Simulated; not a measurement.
# GePH3 (triplet): one geometry, many settings at a displaced geometry (v2)

Aim: run GePH3 (triplet) at one geometry under a spread of methods and options, and see what each costs and gives.

Computed with an electronic-structure code, Gaussian basis. Level: the settings change from run to run.

29 further runs of the same task are left out: 2 for a known fault of the program, 16 that didn't finish, 11 set aside as unsound or not needed.

### 1 The system

The geometry is a PBE0/def2-TZVP stationary point (not a proven minimum) with its atoms shifted at random (size 0.100 Å). No spin-orbit coupling is included. The filled d shell of Ge may be among the frozen orbitals whatever the setting's name suggests; the logs give the count.

5 atoms, charge 0, spin multiplicity 3.

Atoms are counted from 1 here; the program's logs count them from 0.

Bond lengths: Ge1–P2 2.147 Å, Ge1–H3 1.550 Å, Ge1–H4 1.597 Å, Ge1–H5 1.690 Å. Angles: P2–Ge1–H3 113.2°, P2–Ge1–H4 109.4°, P2–Ge1–H5 112.6°, H3–Ge1–H4 109.0°, H3–Ge1–H5 107.3°, H4–Ge1–H5 105.0°.

### 2 CASSCF(2,5)/cc-pVDZ

Contents of in.yaml:

```yaml
crystal:
  periodic: [false, false, false]
  atoms:
    - {symbol: Ge, position_ang: [-0.606689, -0.005333, -0.001955]}
    - {symbol: P, position_ang: [1.540237, 0.019973, 0.006536]}
    - {symbol: H, position_ang: [-1.234427, 1.412275, 0.004501]}
    - {symbol: H, position_ang: [-1.133746, -0.813299, 1.271118]}
    - {symbol: H, position_ang: [-1.240196, -0.828420, -1.335567]}
basis:
  gaussian: {orbitals: cc-pVDZ}
magnetization: {spin_polarized: false, initial_magnetization: 2}
correlation: {active_space: {window: {electrons: 2, orbitals: 5}}}
output: {forces: true}
```

On the command line:

```sh
dft run in.yaml --threads 1 --pin off --events-out ev --progress --plain --max-ram 2393MiB
```

The program printed:

```text
Functional definition: HF
  name "HF"
  cite "Fock, Z. Phys. 61, 126 (1930) doi:10.1007/BF01340294"
  parent pbe
  exchange = exact_x
  correlation = 0
647 factors; integrals over basis functions are off by at most 9.7e-4 eV
mean field evaluation 1: about -65789.8454 eV, gradient 9.7e0 eV
mean field evaluation 2: about -65789.8497 eV, gradient 9.7e0 eV
mean field evaluation 4: about -65790.8343 eV, gradient 1.0e0 eV
mean field evaluation 8: about -65790.8395 eV, gradient 2.8e-4 eV
mean field -65790.83946117 eV, -2417.7687555653 hartree, gradient 1.3e-6 eV, S^2 2.000000; 0 other end points of the search recorded, 0 dependent functions left out
reference -65790.83946117 eV, -2417.7687555653 hartree; 26, 24 occupied and 34, 36 virtual orbitals, 647 factors
state -65790.95964973 eV, -2417.7731724133 hartree
the calculation of the forces begins
Total energy: -65790.95964973 eV, -2417.7731724133 hartree
Atom 0 at    -0.606689    -0.005333    -0.001955 Å, force    -4.521115    -1.372762    -0.750306 eV/Å
Atom 1 at     1.540237     0.019973     0.006536 Å, force     3.306170     0.067240    -0.059818 eV/Å
Atom 2 at    -1.234427     1.412275     0.004501 Å, force     0.126970    -0.215392     0.011553 eV/Å
Atom 3 at    -1.133746    -0.813299     1.271118 Å, force     0.271267     0.527980    -0.689134 eV/Å
Atom 4 at    -1.240196    -0.828420    -1.335567 Å, force     0.816708     0.992933     1.487706 eV/Å
Dipole moment:    -0.039681     0.055592     0.023442 e Å
```

Wall time 17 s (1 thread of Intel Xeon at 2.50GHz, shared host).

From the report: 25 determinants; active occupations 1.00, 1.00, 0.00, 0.00, 0.00.

### 3 CISDT/STO-3G

Edit in.yaml of step 2 so:

```diff
@@ -9,5 +9,5 @@
 basis:
-  gaussian: {orbitals: cc-pVDZ}
+  gaussian: {orbitals: STO-3G}
 magnetization: {spin_polarized: false, initial_magnetization: 2}
-correlation: {active_space: {window: {electrons: 2, orbitals: 5}}}
+correlation: {active_space: {ras: {orbitals: [10, 2, 4], electrons: 22, max_holes: 3, max_particles: 3}, fixed_orbitals: true}}
 output: {forces: true}
```

Same command.

The program printed:

```text
Functional definition: HF
  name "HF"
  cite "Fock, Z. Phys. 61, 126 (1930) doi:10.1007/BF01340294"
  parent pbe
  exchange = exact_x
  correlation = 0
311 factors; integrals over basis functions are off by at most 3.2e-5 eV
mean field evaluation 1: about -65044.7312 eV, gradient 7.3e0 eV
mean field evaluation 2: about -65044.7355 eV, gradient 7.3e0 eV
mean field evaluation 4: about -65045.2382 eV, gradient 4.8e-1 eV
mean field evaluation 8: about -65045.2398 eV, gradient 2.7e-6 eV
mean field -65045.23976047 eV, -2390.3684719503 hartree, gradient 4.4e-6 eV, S^2 2.000000; 0 other end points of the search recorded, 0 dependent functions left out
reference -65045.23976047 eV, -2390.3684719503 hartree; 26, 24 occupied and 4, 6 virtual orbitals, 311 factors
state -65047.28070534 eV, -2390.4434752908 hartree
the calculation of the forces begins
Total energy: -65047.28070534 eV, -2390.4434752908 hartree
Atom 0 at    -0.606689    -0.005333    -0.001955 Å, force    -4.916122    -1.269305    -0.648529 eV/Å
Atom 1 at     1.540237     0.019973     0.006536 Å, force     2.632897     0.060629    -0.060640 eV/Å
Atom 2 at    -1.234427     1.412275     0.004501 Å, force     0.575211    -1.578944     0.024514 eV/Å
Atom 3 at    -1.133746    -0.813299     1.271118 Å, force     0.570213     1.216309    -1.748068 eV/Å
Atom 4 at    -1.240196    -0.828420    -1.335567 Å, force     1.137801     1.571310     2.432723 eV/Å
Dipole moment:     0.061348     0.028005     0.004036 e Å
```

Run time: 5.6 s. Hardware: 1 thread of Intel Xeon at 2.50GHz, shared host.

From the report: 197,376 determinants.

### 4 BCCD(T) on ROHF/6-31G*

Edit in.yaml of step 3 so:

```diff
@@ -9,5 +9,5 @@
 basis:
-  gaussian: {orbitals: STO-3G}
+  gaussian: {orbitals: "6-31G*"}
 magnetization: {spin_polarized: false, initial_magnetization: 2}
-correlation: {active_space: {ras: {orbitals: [10, 2, 4], electrons: 22, max_holes: 3, max_particles: 3}, fixed_orbitals: true}}
-output: {forces: true}
+correlation: {method: bccd_t, electrons: outside_noble_gas, diis_vectors: 4}
+scf: {lower_state_search: off}
```

Same command.

The program printed:

```text
Functional definition: HF
  name "HF"
  cite "Fock, Z. Phys. 61, 126 (1930) doi:10.1007/BF01340294"
  parent pbe
  exchange = exact_x
  correlation = 0
these checks for a lower state are left out or cut short: stability, starts, cluster_reference, orbital_swaps, neighbouring_geometries, increment
571 factors; integrals over basis functions are off by at most 7.8e-4 eV
mean field evaluation 1: about -65782.2498 eV, gradient 9.7e0 eV
mean field evaluation 2: about -65782.2673 eV, gradient 9.7e0 eV
mean field evaluation 4: about -65783.2565 eV, gradient 2.1e0 eV
mean field evaluation 8: about -65783.2648 eV, gradient 6.9e-4 eV
mean field -65783.26482327 eV, -2417.4903927568 hartree, gradient 3.7e-6 eV, S^2 2.000000; 0 other end points of the search recorded, 0 dependent functions left out
19 core orbitals not correlated: weight in the atoms' cores, before any rotation towards them, 0.999 or more for the frozen orbitals, at most 0.000 for the correlated occupied ones
reference -65783.26482327 eV, -2417.4903927568 hartree; 7, 5 occupied and 34, 36 virtual orbitals, 571 factors
second order -4.15169710 eV of doubles, -0.08995196 eV of singles
cycle   1  -4.98447418 eV  change   -7.4e-1 eV  update   7.3e-2
cycle   2  -5.25706139 eV  change   -2.7e-1 eV  update   2.8e-2
cycle   3  -5.27750681 eV  change   -2.0e-2 eV  update   1.0e-2
cycle   4  -5.27261890 eV  change    4.9e-3 eV  update   4.7e-3
cycle   5  -5.27134876 eV  change    1.3e-3 eV  update   2.2e-3
cycle   6  -5.27111342 eV  change    2.4e-4 eV  update   5.6e-4
cycle   7  -5.27121703 eV  change   -1.0e-4 eV  update   2.4e-4
cycle   8  -5.27121347 eV  change    3.6e-6 eV  update   9.7e-5
cycle   9  -5.27124503 eV  change   -3.2e-5 eV  update   4.6e-5
cycle  10  -5.27122334 eV  change    2.2e-5 eV  update   2.3e-5
cycle  11  -5.27121846 eV  change    4.9e-6 eV  update   1.3e-5
perturbative correction -0.14680245 eV, -0.0053948905 hartree
Total energy: -65788.68284418 eV, -2417.6895013526 hartree
Checks for a lower state left out: stability, starts, cluster_reference, orbital_swaps, neighbouring_geometries, increment
```

Run time: 6.5 s. Hardware: 1 thread of Intel Xeon at 2.50GHz, shared host.

From the report: correlation -5.4180 eV; largest double amplitude 0.03.

### 5 HF/def2-SVP

Edit in.yaml of step 4 so:

```diff
@@ -9,5 +9,5 @@
 basis:
-  gaussian: {orbitals: "6-31G*"}
-magnetization: {spin_polarized: false, initial_magnetization: 2}
-correlation: {method: bccd_t, electrons: outside_noble_gas, diis_vectors: 4}
-scf: {lower_state_search: off}
+  gaussian: {orbitals: def2-SVP}
+magnetization: {spin_polarized: true, initial_magnetization: 2}
+hamiltonian: {xc: hf, pseudopotentials: {relativity: scalar}}
+output: {orbitals: {seedname: orbitals}}
```

The command is unchanged.

The program printed:

```text
Functional definition: HF
  name "HF"
  cite "Fock, Z. Phys. 61, 126 (1930) doi:10.1007/BF01340294"
  parent pbe
  exchange = exact_x
  correlation = 0
624 factors; integrals over basis functions are off by at most 1.3e-3 eV
mean field evaluation 1: about -66266.7894 eV, gradient 8.4e0 eV
mean field evaluation 2: about -66266.7916 eV, gradient 8.4e0 eV
mean field evaluation 4: about -66267.8017 eV, gradient 1.8e0 eV
mean field evaluation 8: about -66267.8289 eV, gradient 3.2e-4 eV
mean field -66267.82856839 eV, -2435.2977819408 hartree, gradient 5.9e-5 eV, S^2 2.019991; 0 other end points of the search recorded, 0 dependent functions left out
reference -66267.82856839 eV, -2435.2977819408 hartree; 26, 24 occupied and 39, 41 virtual orbitals, 624 factors
Total energy: -66267.82856839 eV, -2435.2977819408 hartree
Relativity: scalar
```

It took 3.4 s on 1 thread of Intel Xeon at 2.50GHz, shared host.

From the report: ⟨S²⟩ of the determinant 2.020 (pure triplet: 2.00).

### 6 MP2 on ROHF/cc-pVDZ

Edit in.yaml of step 5 so:

```diff
@@ -9,5 +9,4 @@
 basis:
-  gaussian: {orbitals: def2-SVP}
-magnetization: {spin_polarized: true, initial_magnetization: 2}
-hamiltonian: {xc: hf, pseudopotentials: {relativity: scalar}}
-output: {orbitals: {seedname: orbitals}}
+  gaussian: {orbitals: cc-pVDZ}
+magnetization: {spin_polarized: false, initial_magnetization: 2}
+correlation: {method: mp2, electrons: outside_noble_gas}
```

The command is unchanged.

The program printed:

```text
Functional definition: HF
  name "HF"
  cite "Fock, Z. Phys. 61, 126 (1930) doi:10.1007/BF01340294"
  parent pbe
  exchange = exact_x
  correlation = 0
647 factors; integrals over basis functions are off by at most 9.7e-4 eV
mean field evaluation 1: about -65789.8454 eV, gradient 9.7e0 eV
mean field evaluation 2: about -65789.8497 eV, gradient 9.7e0 eV
mean field evaluation 4: about -65790.8343 eV, gradient 1.0e0 eV
mean field evaluation 8: about -65790.8395 eV, gradient 2.8e-4 eV
mean field -65790.83946117 eV, -2417.7687555653 hartree, gradient 1.3e-6 eV, S^2 2.000000; 0 other end points of the search recorded, 0 dependent functions left out
mean field evaluation 16: about -65791.0012 eV, gradient 1.3e-1 eV
19 core orbitals not correlated: weight in the atoms' cores, before any rotation towards them, 0.999 or more for the frozen orbitals, at most 0.000 for the correlated occupied ones
reference -65790.83946117 eV, -2417.7687555653 hartree; 7, 5 occupied and 34, 36 virtual orbitals, 647 factors
second order -4.88604246 eV of doubles, -0.09184816 eV of singles
Total energy: -65795.81735178 eV, -2417.9516896712 hartree
```

Wall time 6 s (1 thread of Intel Xeon at 2.50GHz, shared host).

### 7 MRCISD+Q(4,5)/STO-3G

Edit in.yaml of step 6 so:

```diff
@@ -9,4 +9,5 @@
 basis:
-  gaussian: {orbitals: cc-pVDZ}
+  gaussian: {orbitals: STO-3G}
 magnetization: {spin_polarized: false, initial_magnetization: 2}
-correlation: {method: mp2, electrons: outside_noble_gas}
+correlation: {method: fic_mrcisd_q, electrons: valence, active_space: {window: {electrons: 4, orbitals: 5}}}
+scf: {lower_state_search: full}
```

Launched as before.

The program printed:

```text
Functional definition: HF
  name "HF"
  cite "Fock, Z. Phys. 61, 126 (1930) doi:10.1007/BF01340294"
  parent pbe
  exchange = exact_x
  correlation = 0
311 factors; integrals over basis functions are off by at most 3.2e-5 eV
mean field evaluation 1: about -65044.7312 eV, gradient 7.3e0 eV
mean field evaluation 2: about -65044.7355 eV, gradient 7.3e0 eV
mean field evaluation 4: about -65045.2382 eV, gradient 4.8e-1 eV
mean field evaluation 8: about -65045.2398 eV, gradient 2.7e-6 eV
mean field evaluation 16: about -64974.5517 eV, gradient 6.0e1 eV
mean field evaluation 32: about -65045.2398 eV, gradient 8.2e-6 eV
mean field evaluation 64: about -65025.4865 eV, gradient 4.4e1 eV
mean field -65045.23976047 eV, -2390.3684719503 hartree, gradient 4.4e-6 eV, S^2 2.000000; 5 other end points of the search recorded, 0 dependent functions left out
reference -65045.23976047 eV, -2390.3684719503 hartree; 26, 24 occupied and 4, 6 virtual orbitals, 311 factors
state -65045.77578363 eV, -2390.3881704382 hartree
contracted CI cycle   1: correlation 0.00000000 eV, 0.0000000000 hartree, residual 7.20e0 eV
contracted CI cycle   2: correlation -1.44190456 eV, -0.0529890150 hartree, residual 1.58e0 eV
contracted CI cycle   3: correlation -1.50711759 eV, -0.0553855500 hartree, residual 4.05e-1 eV
contracted CI cycle   4: correlation -1.51155746 eV, -0.0555487119 hartree, residual 1.24e-1 eV
contracted CI cycle   5: correlation -1.51200675 eV, -0.0555652232 hartree, residual 4.14e-2 eV
contracted CI cycle   6: correlation -1.51204989 eV, -0.0555668087 hartree, residual 1.23e-2 eV
contracted CI cycle   7: correlation -1.51205453 eV, -0.0555669790 hartree, residual 4.45e-3 eV
contracted CI cycle   8: correlation -1.51205515 eV, -0.0555670020 hartree, residual 1.54e-3 eV
state -65045.77578363 eV, -2390.3881704382 hartree; corrected -65047.36015193 eV, -2390.4463948991 hartree
state -65045.77567973 eV, -2390.3881666197 hartree
contracted CI cycle   1: correlation 0.00000000 eV, 0.0000000000 hartree, residual 7.20e0 eV
contracted CI cycle   2: correlation -1.45063056 eV, -0.0533096898 hartree, residual 1.48e0 eV
contracted CI cycle   3: correlation -1.50710092 eV, -0.0553849374 hartree, residual 4.00e-1 eV
contracted CI cycle   4: correlation -1.51094789 eV, -0.0555263107 hartree, residual 1.27e-1 eV
contracted CI cycle   5: correlation -1.51140044 eV, -0.0555429416 hartree, residual 4.16e-2 eV
contracted CI cycle   6: correlation -1.51144722 eV, -0.0555446607 hartree, residual 1.16e-2 eV
contracted CI cycle   7: correlation -1.51145105 eV, -0.0555448016 hartree, residual 3.82e-3 eV
contracted CI cycle   8: correlation -1.51145152 eV, -0.0555448189 hartree, residual 1.48e-3 eV
state -65045.77567973 eV, -2390.3881666197 hartree; corrected -65047.35950022 eV, -2390.4463709492 hartree
state -65045.77578363 eV, -2390.3881704382 hartree; corrected -65047.36015193 eV, -2390.4463948991 hartree
state -65045.54768827 eV, -2390.3797880880 hartree
contracted CI cycle   1: correlation 0.00000000 eV, 0.0000000000 hartree, residual 7.59e0 eV
contracted CI cycle   2: correlation -1.64953063 eV, -0.0606191326 hartree, residual 1.69e0 eV
contracted CI cycle   3: correlation -1.71689723 eV, -0.0630948095 hartree, residual 4.54e-1 eV
contracted CI cycle   4: correlation -1.72187404 eV, -0.0632777039 hartree, residual 1.50e-1 eV
contracted CI cycle   5: correlation -1.72243783 eV, -0.0632984228 hartree, residual 4.45e-2 eV
contracted CI cycle   6: correlation -1.72248667 eV, -0.0633002176 hartree, residual 1.32e-2 eV
contracted CI cycle   7: correlation -1.72249074 eV, -0.0633003672 hartree, residual 3.90e-3 eV
contracted CI cycle   8: correlation -1.72249107 eV, -0.0633003794 hartree, residual 1.04e-3 eV
state -65045.54768827 eV, -2390.3797880880 hartree; corrected -65047.36556244 eV, -2390.4465937317 hartree
state -65045.54768827 eV, -2390.3797880880 hartree; corrected -65047.36556244 eV, -2390.4465937317 hartree
the orbitals are reached from a further start. From the first start the search ends at -65045.77574306 eV, -2390.3881689471 hartree
WARN: the results are in doubt because another end's mean lies 0.228 eV lower, and its corrected mean 0.005 eV higher
Total energy: -65047.36556244 eV, -2390.4465937317 hartree
In doubt: another end's mean lies 0.228 eV lower, and its corrected mean 0.005 eV higher
```

Wall time 11 s (1 thread of Intel Xeon at 2.50GHz, shared host).

From the report: 100 determinants; active occupations 1.98, 1.00, 1.00, 0.02, 0.00. Mind the lines of doubt at the end of the log.

### 8 CCSDT/6-31G

Edit in.yaml of step 7 so:

```diff
@@ -9,5 +9,6 @@
 basis:
-  gaussian: {orbitals: STO-3G}
+  gaussian: {orbitals: 6-31G, point_charges: [{charge: 1.00, position_ang: [4.902, 0.645, 0.787]}]}
 magnetization: {spin_polarized: false, initial_magnetization: 2}
-correlation: {method: fic_mrcisd_q, electrons: valence, active_space: {window: {electrons: 4, orbitals: 5}}}
-scf: {lower_state_search: full}
+hamiltonian: {xc: {name: r2SCAN}}
+correlation: {method: ccsdt, electrons: outside_noble_gas}
+output: {forces: true}
```

Launched as before.

The program printed:

```text
Functional definition: r2SCAN
  name "r2SCAN"
  cite "Furness, Kaplan, Ning, Perdew & Sun, J. Phys. Chem. Lett. 11, 8208 (2020) doi:10.1021/acs.jpclett.0c02405"
  cite "Furness, Kaplan, Ning, Perdew & Sun, J. Phys. Chem. Lett. 11, 9248 (2020) doi:10.1021/acs.jpclett.0c03077"
  parent r2scan
  parameter k0 = 0.174
  parameter k1 = 0.065
  parameter a1 = 4.9479
  exchange = r2scan_x(k0 = k0, k1 = k1, a1 = a1)
  correlation = r2scan_c
899 factors; integrals over basis functions are off by at most 5.8e-8 eV
mean field evaluation 1: about -65841.7212 eV, gradient 1.2e1 eV
mean field evaluation 2: about -65841.7146 eV, gradient 1.2e1 eV
mean field evaluation 4: about -65842.1358 eV, gradient 1.2e0 eV
mean field evaluation 8: about -65842.1477 eV, gradient 1.8e-2 eV
mean field evaluation 16: about -65842.1477 eV, gradient 2.1e-6 eV
mean field -65842.14768209 eV, -2419.6542979063 hartree, gradient 2.1e-6 eV, S^2 2.000000; 0 other end points of the search recorded, 0 dependent functions left out
19 core orbitals not correlated: weight in the atoms' cores, before any rotation towards them, 0.997 or more for the frozen orbitals, at most 0.001 for the correlated occupied ones
reference -65781.03273412 eV, -2417.4083649935 hartree; 7, 5 occupied and 22, 24 virtual orbitals, 899 factors
second order -2.40756301 eV of doubles, -0.32022860 eV of singles
cycle   1  -3.15077278 eV  change   -4.3e-1 eV  update   6.5e-2
cycle   2  -3.40952167 eV  change   -2.6e-1 eV  update   2.8e-2
cycle   3  -3.45941941 eV  change   -5.0e-2 eV  update   1.1e-2
cycle   4  -3.46243686 eV  change   -3.0e-3 eV  update   3.6e-3
cycle   5  -3.46355644 eV  change   -1.1e-3 eV  update   1.5e-3
cycle   6  -3.46357432 eV  change   -1.8e-5 eV  update   7.1e-4
cycle   7  -3.46352927 eV  change    4.5e-5 eV  update   2.8e-4
cycle   8  -3.46363737 eV  change   -1.1e-4 eV  update   1.2e-4
cycle   9  -3.46364586 eV  change   -8.5e-6 eV  update   5.2e-5
cycle  10  -3.46361481 eV  change    3.1e-5 eV  update   1.9e-5
cycle  11  -3.46361927 eV  change   -4.5e-6 eV  update   7.9e-6
cycle  12  -3.46361858 eV  change    6.9e-7 eV  update   3.7e-6
cycle  13  -3.46362033 eV  change   -1.8e-6 eV  update   1.6e-6
cycle  14  -3.46361984 eV  change    4.8e-7 eV  update   7.6e-7
the calculation of the forces begins
mean field evaluation 32: about -65781.0327 eV, gradient 3.2e1 eV
Total energy: -65784.49635396 eV, -2417.5356506750 hartree
Atom 0 at    -0.606689    -0.005333    -0.001955 Å, force    -5.048222    -1.290320    -0.760028 eV/Å
Atom 1 at     1.540237     0.019973     0.006536 Å, force     4.393637     0.207502     0.120806 eV/Å
Atom 2 at    -1.234427     1.412275     0.004501 Å, force     0.098840     0.194010     0.009940 eV/Å
Atom 3 at    -1.133746    -0.813299     1.271118 Å, force     0.255461     0.271571    -0.313101 eV/Å
Atom 4 at    -1.240196    -0.828420    -1.335567 Å, force     0.701191     0.712075     1.057877 eV/Å
Dipole moment:    -0.666391    -0.009115    -0.045376 e Å
```

Wall time 2 min (1 thread of Intel Xeon at 2.50GHz, shared host); peak memory 0.66 GiB.

From the report: correlation -3.4636 eV; T1 0.026; largest double amplitude 0.04. The orbitals are Kohn-Sham ones, so correlation energy and T1 don't compare with those on Hartree-Fock orbitals.

### 9 All runs side by side

Where basis and cores are those of an earlier UCCSDT(Q)/cc-pVDZ run (-65797.1261 eV), and the state is the same kind, the miss against it is given. † marks a result that the program doubts.

```csv
level,correlated,functions,energy (eV),from UCCSDT(Q) (meV),time
"CASSCF(2,5)/cc-pVDZ",,60,-65790.9596,6166.4,17 s
CISDT/STO-3G,valence,30,-65047.2807,,5.6 s
BCCD(T) on ROHF/6-31G*,outside noble gas,60,-65788.6828,,6.5 s
HF/def2-SVP (relativity set),,65,-66267.8286,,3.4 s
MP2 on ROHF/cc-pVDZ,outside noble gas,60,-65795.8174,1308.7,6 s
"MRCISD+Q(4,5)/STO-3G †",valence,30,-65047.3656,,11 s
"CCSDT/6-31G (beside a point charge, on r2SCAN orbitals)",outside noble gas,48,-65784.4964,,2 min
```

### 10 What came out

| quantity | value |
| --- | --- |
| runs | 7 |
| quickest | HF/def2-SVP (relativity set), 3.4 s |
| slowest | CCSDT/6-31G (beside a point charge, on r2SCAN orbitals), 2 min |

Total energies in different bases, with other cores or another treatment of relativity can't be set against each other. CCSDT/6-31G (beside a point charge, on r2SCAN orbitals) took 35 times as long as HF/def2-SVP (relativity set); the jobs differ in more than the method. Hartree-Fock, CASSCF and CASCI lack dynamic correlation by design.
